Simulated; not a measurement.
# C2H3F3Te: one molecule under many settings

Aim: run C2H3F3Te under a spread of inputs, and see what each costs and gives.

Computed with an electronic-structure code, Gaussian basis. Level: the settings change from run to run.

## 1. The relaxed structure

The geometry comes from an earlier relaxation with PBE0-D4 in a triple-zeta def2 set; it is a stationary point, not always the lowest conformer. Te takes a core potential in def2 sets; no spin-orbit term is included.

9 atoms, charge 0, spin multiplicity 1.

Atoms are counted from 1 here; the program's logs count them from 0.

Bond lengths: C1–Te2 2.134 Å, C1–H7 1.089 Å, C1–H8 1.087 Å, C1–H9 1.087 Å, Te2–C3 2.167 Å, C3–F4 1.337 Å, C3–F5 1.335 Å, C3–F6 1.337 Å. Angles: Te2–C1–H7 106.5°, Te2–C1–H8 109.5°, Te2–C1–H9 109.5°, H7–C1–H8 109.9°, H7–C1–H9 109.9°, H8–C1–H9 111.4°, C1–Te2–C3 92.3°, Te2–C3–F4 112.4°, Te2–C3–F5 109.5°, Te2–C3–F6 112.4°, F4–C3–F5 107.8°, F4–C3–F6 106.7°, F5–C3–F6 107.8°.

## 2. B3LYP/x2c-TZVPPall

Options: a point charge of -1.00 e beside it, the search for lower states set to full.

File in.yaml:

```yaml
crystal:
  periodic: [false, false, false]
  atoms:
    - {symbol: C, position_ang: [-0.344269, -1.258068, 0.895624]}
    - {symbol: Te, position_ang: [1.451969, -0.448520, 0.077048]}
    - {symbol: C, position_ang: [0.387211, 1.188287, -0.862962]}
    - {symbol: F, position_ang: [-0.525569, 0.764500, -1.742776]}
    - {symbol: F, position_ang: [1.253037, 1.966447, -1.516601]}
    - {symbol: F, position_ang: [-0.259379, 1.951825, 0.023475]}
    - {symbol: H, position_ang: [-0.056112, -2.149154, 1.451845]}
    - {symbol: H, position_ang: [-1.021761, -1.528567, 0.089591]}
    - {symbol: H, position_ang: [-0.796728, -0.533151, 1.567655]}
basis:
  gaussian: {orbitals: x2c-TZVPPall, point_charges: [{charge: -1.00, position_ang: [6.309, 0.258, 0.093]}]}
hamiltonian: {xc: {name: B3LYP}}
scf: {lower_state_search: full}
```

Started as:

```sh
> dft run in.yaml --threads 4 --pin off --events-out ev --progress --plain --max-ram 10444MiB
```

Output:

```text
Functional definition: B3LYP
  name "B3LYP"
  cite "Stephens, Devlin, Chabalowski & Frisch, J. Phys. Chem. 98, 11623 (1994) doi:10.1021/j100096a001"
  cite "Becke, Phys. Rev. A 38, 3098 (1988) doi:10.1103/PhysRevA.38.3098"
  cite "Lee, Yang & Parr, Phys. Rev. B 37, 785 (1988) doi:10.1103/PhysRevB.37.785"
  cite "Vosko, Wilk & Nusair, Can. J. Phys. 58, 1200 (1980) doi:10.1139/p80-159"
  parameter a0 = 0.2
  parameter ax = 0.72
  parameter ac = 0.81
  exchange = (1 - a0 - ax)*slater_x + ax*b88_x + a0*exact_x
  correlation = (1 - ac)*vwn_rpa_c + ac*lyp_c
1588 factors; their error is unknown
mean field evaluation 1: about -195150.5317 eV, gradient 6.9e1 eV
mean field evaluation 2: about -195137.9395 eV, gradient 1.0e2 eV
mean field evaluation 4: about -195159.5181 eV, gradient 5.6e0 eV
mean field evaluation 8: about -195159.5591 eV, gradient 2.9e-1 eV
mean field evaluation 16: about -195159.8289 eV, gradient 2.2e-4 eV
mean field -195159.82889881 eV, -7171.9914279480 hartree, gradient 4.0e-5 eV, S^2 0.000000; 0 other end points of the search recorded, 0 dependent functions left out
reference -195159.82912810 eV, -7171.9914363742 hartree; 47, 47 occupied and 210, 210 virtual orbitals, 1588 factors
Total energy: -195159.82912810 eV, -7171.9914363742 hartree
Relativity: scalar
```

It took 4.6 s on 4 threads of Arm Neoverse V1, shared host; peak memory 0.72 GiB.

## 3. B2PLYP/def2-TZVPP

This run has atoms shaken by 0.03 Å, a grid of angular degree 11, a point charge of 0.50 e beside it, high accuracy, the search for lower states set to full.

File in.yaml:

```yaml
crystal:
  periodic: [false, false, false]
  atoms:
    - {symbol: C, position_ang: [-0.356144, -1.299074, 0.910200]}
    - {symbol: Te, position_ang: [1.416122, -0.447023, 0.043754]}
    - {symbol: C, position_ang: [0.355757, 1.194583, -0.819512]}
    - {symbol: F, position_ang: [-0.504852, 0.775441, -1.704381]}
    - {symbol: F, position_ang: [1.262652, 2.003576, -1.501717]}
    - {symbol: F, position_ang: [-0.281207, 1.907725, 0.025816]}
    - {symbol: H, position_ang: [-0.102449, -2.170376, 1.456690]}
    - {symbol: H, position_ang: [-1.006563, -1.534998, 0.106544]}
    - {symbol: H, position_ang: [-0.769774, -0.559176, 1.585574]}
basis:
  gaussian: {orbitals: def2-TZVPP, final_grid: {core_spheres: 5, valence_spheres: 4, degree: 11}, point_charges: [{charge: 0.50, position_ang: [5.526, -0.835, -0.620]}]}
hamiltonian: {xc: {name: B2PLYP}}
accuracy: high
scf: {lower_state_search: full}
output: {forces: true}
```

Same command.

Output, cut to the lines that bear on the results:

```text
Functional definition: B2PLYP
  name "B2PLYP"
  cite "Grimme, J. Chem. Phys. 124, 034108 (2006) doi:10.1063/1.2148954"
  cite "Becke, Phys. Rev. A 38, 3098 (1988) doi:10.1103/PhysRevA.38.3098"
  cite "Lee, Yang & Parr, Phys. Rev. B 37, 785 (1988) doi:10.1103/PhysRevB.37.785"
[...]
4509 factors; integrals over basis functions are off by at most 3.7e-8 eV
[...]
mean field -17546.65786034 eV, -644.8277828157 hartree, gradient 5.7e-8 eV, S^2 0.000000; 0 other end points of the search recorded, 0 dependent functions left out
9 core orbitals not correlated: weight in the atoms' cores, before any rotation towards them, 1.000 or more for the frozen orbitals, at most 0.000 for the correlated occupied ones
reference -17546.65789630 eV, -644.8277841370 hartree; 24, 24 occupied and 214, 214 virtual orbitals, 4509 factors
second order -49.62070959 eV of doubles, -0.00000000 eV of singles
[...]
Total energy: -17560.05548789 eV, -645.3201365467 hartree
Atom 0 at    -0.356144    -1.299074     0.910200 Å, force     0.252539     1.181978     0.031703 eV/Å
Atom 1 at     1.416122    -0.447023     0.043754 Å, force     0.575646    -0.576717     0.428368 eV/Å
Atom 2 at     0.355757     1.194583    -0.819512 Å, force     2.262415    -0.132639    -1.549688 eV/Å
Atom 3 at    -0.504852     0.775441    -1.704381 Å, force    -1.147775    -0.584678    -1.332919 eV/Å
Atom 4 at     1.262652     2.003576    -1.501717 Å, force    -0.543516    -0.577629     0.704034 eV/Å
Atom 5 at    -0.281207     1.907725     0.025816 Å, force    -1.067149     1.697716     1.882215 eV/Å
Atom 6 at    -0.102449    -2.170376     1.456690 Å, force     0.450630    -0.778017     0.402498 eV/Å
Atom 7 at    -1.006563    -1.534998     0.106544 Å, force    -0.640783    -0.206120    -0.528574 eV/Å
Atom 8 at    -0.769774    -0.559176     1.585574 Å, force    -0.117649    -0.037387    -0.032269 eV/Å
Dipole moment:    -0.349596    -0.364904     0.337313 e Å
```

It took 48 s on 4 threads of Arm Neoverse V1, shared host; peak memory 2 GiB.

Largest force 2.750 eV/Å, dipole 2.92 D.

## 4. HSE06/def2-mTZVPP

Options: atoms shaken by 0.15 Å.

File in.yaml:

```yaml
crystal:
  periodic: [false, false, false]
  atoms:
    - {symbol: C, position_ang: [-0.182786, -1.237664, 0.970345]}
    - {symbol: Te, position_ang: [1.483194, -0.668896, 0.127328]}
    - {symbol: C, position_ang: [0.532640, 1.357883, -0.801247]}
    - {symbol: F, position_ang: [-0.297337, 0.881407, -1.785379]}
    - {symbol: F, position_ang: [1.215774, 2.132533, -1.630340]}
    - {symbol: F, position_ang: [-0.508988, 1.857654, 0.093236]}
    - {symbol: H, position_ang: [-0.014208, -2.286545, 1.429491]}
    - {symbol: H, position_ang: [-1.220187, -1.576209, 0.069127]}
    - {symbol: H, position_ang: [-0.805124, -0.852241, 1.617322]}
basis:
  gaussian: {orbitals: def2-mTZVPP}
hamiltonian: {xc: {name: HSE06}}
output: {forces: true}
```

The command is unchanged.

Output, cut to the lines that bear on the results:

```text
Functional definition: HSE06
  name "HSE06"
  cite "Heyd, Scuseria & Ernzerhof, J. Chem. Phys. 118, 8207 (2003) doi:10.1063/1.1564060"
  cite "Krukau, Vydrov, Izmaylov & Scuseria, J. Chem. Phys. 125, 224106 (2006) doi:10.1063/1.2404663"
  cite "Heyd & Scuseria, J. Chem. Phys. 120, 7274 (2004) doi:10.1063/1.1668634"
  cite "Ernzerhof & Perdew, J. Chem. Phys. 109, 3313 (1998) doi:10.1063/1.476928"
  cite "Perdew, Burke & Ernzerhof, Phys. Rev. Lett. 77, 3865 (1996) doi:10.1103/PhysRevLett.77.3865"
  parent pbe
[...]
  # The whole range is PBE's own exchange, as in plane waves. The composition of these papers is wPBEh.
[...]
1538 factors; integrals over basis functions are off by at most 1.0e-3 eV
94 factors; integrals over basis functions are off by at most 2.6e-7 eV
[...]
Total energy: -17556.87380003 eV, -645.2032116747 hartree
Atom 0 at    -0.182786    -1.237664     0.970345 Å, force    -3.729609    -6.868754    -4.265582 eV/Å
Atom 1 at     1.483194    -0.668896     0.127328 Å, force     2.197321     3.144711    -1.533767 eV/Å
Atom 2 at     0.532640     1.357883    -0.801247 Å, force    -3.719800    -2.501245    -1.477175 eV/Å
Atom 3 at    -0.297337     0.881407    -1.785379 Å, force    -0.709518    -1.536150     0.650971 eV/Å
Atom 4 at     1.215774     2.132533    -1.630340 Å, force     1.484654     1.755169     2.590928 eV/Å
Atom 5 at    -0.508988     1.857654     0.093236 Å, force     3.314269     0.313598    -1.236009 eV/Å
Atom 6 at    -0.014208    -2.286545     1.429491 Å, force     0.160873     1.370311    -0.848219 eV/Å
Atom 7 at    -1.220187    -1.576209     0.069127 Å, force     3.362046     0.920326     2.282843 eV/Å
Atom 8 at    -0.805124    -0.852241     1.617322 Å, force    -2.360235     3.402034     3.836011 eV/Å
Dipole moment:     0.148329    -0.489762     0.324266 e Å
```

Run time: 3.4 s. Hardware: 4 threads of Arm Neoverse V1, shared host.

Largest force 8.904 eV/Å, dipole 2.91 D.

## 5. r2SCAN0/ANO-RCC-VTZP

This run has multiplicity 3, restricted open-shell orbitals, finite nuclei, D3(BJ) dispersion.

File in.yaml:

```yaml
crystal:
  periodic: [false, false, false]
  atoms:
    - {symbol: C, position_ang: [-0.344269, -1.258068, 0.895624]}
    - {symbol: Te, position_ang: [1.451969, -0.448520, 0.077048]}
    - {symbol: C, position_ang: [0.387211, 1.188287, -0.862962]}
    - {symbol: F, position_ang: [-0.525569, 0.764500, -1.742776]}
    - {symbol: F, position_ang: [1.253037, 1.966447, -1.516601]}
    - {symbol: F, position_ang: [-0.259379, 1.951825, 0.023475]}
    - {symbol: H, position_ang: [-0.056112, -2.149154, 1.451845]}
    - {symbol: H, position_ang: [-1.021761, -1.528567, 0.089591]}
    - {symbol: H, position_ang: [-0.796728, -0.533151, 1.567655]}
basis:
  gaussian: {orbitals: ANO-RCC-VTZP, nuclear_model: gaussian}
magnetization: {spin_polarized: false, initial_magnetization: 2}
hamiltonian: {xc: {name: r2SCAN0}, dispersion: d3bj}
output: {forces: true}
```

Same command.

Output, cut to the lines that bear on the results:

```text
Warning: the engine holds no damping parameters fitted to this dispersion correction and functional, so the run takes those fitted to r2scan0 beside the three-body term, which d3bj leaves out (hamiltonian.dispersion, under Limitations)
Functional definition: r2SCAN0
  name "r2SCAN0"
  cite "Bursch, Neugebauer, Ehlert & Grimme, J. Chem. Phys. 156, 134105 (2022) doi:10.1063/5.0086040"
  cite "Furness, Kaplan, Ning, Perdew & Sun, J. Phys. Chem. Lett. 11, 8208 (2020) doi:10.1021/acs.jpclett.0c02405"
  cite "Furness, Kaplan, Ning, Perdew & Sun, J. Phys. Chem. Lett. 11, 9248 (2020) doi:10.1021/acs.jpclett.0c03077"
  parent r2scan
[...]
2041 factors; their error is unknown
[...]
mean field -195138.10062131 eV, -7171.1929284777 hartree, gradient 6.6e-5 eV, S^2 2.000000; 3 other end points of the search recorded, 0 dependent functions left out
[...]
reference -195138.10065262 eV, -7171.1929296284 hartree; 48, 46 occupied and 212, 214 virtual orbitals, 2041 factors
Total energy: -195138.16275101 eV, -7171.1952117024 hartree
Relativity: scalar
Atom 0 at    -0.344269    -1.258068     0.895624 Å, force    -0.819814     0.160311     0.017021 eV/Å
Atom 1 at     1.451969    -0.448520     0.077048 Å, force     3.237426    -2.099106     0.920194 eV/Å
Atom 2 at     0.387211     1.188287    -0.862962 Å, force    -1.772087     1.284473    -0.595175 eV/Å
Atom 3 at    -0.525569     0.764500    -1.742776 Å, force    -0.157070     0.069732    -0.402273 eV/Å
Atom 4 at     1.253037     1.966447    -1.516601 Å, force    -0.228711    -0.255243     0.206218 eV/Å
Atom 5 at    -0.259379     1.951825     0.023475 Å, force    -0.080341     0.416774     0.111702 eV/Å
Atom 6 at    -0.056112    -2.149154     1.451845 Å, force     0.121164     0.294533    -0.216825 eV/Å
Atom 7 at    -1.021761    -1.528567     0.089591 Å, force    -0.136255     0.126225     0.071443 eV/Å
Atom 8 at    -0.796728    -0.533151     1.567655 Å, force    -0.164313     0.002302    -0.112305 eV/Å
Dipole moment:    -0.067233    -0.385746     0.269977 e Å
```

It took 65 s on 4 threads of Arm Neoverse V1, shared host; peak memory 1.9 GiB.

Largest force 3.967 eV/Å, dipole 2.28 D.

(Continued in part 2 of 2.)
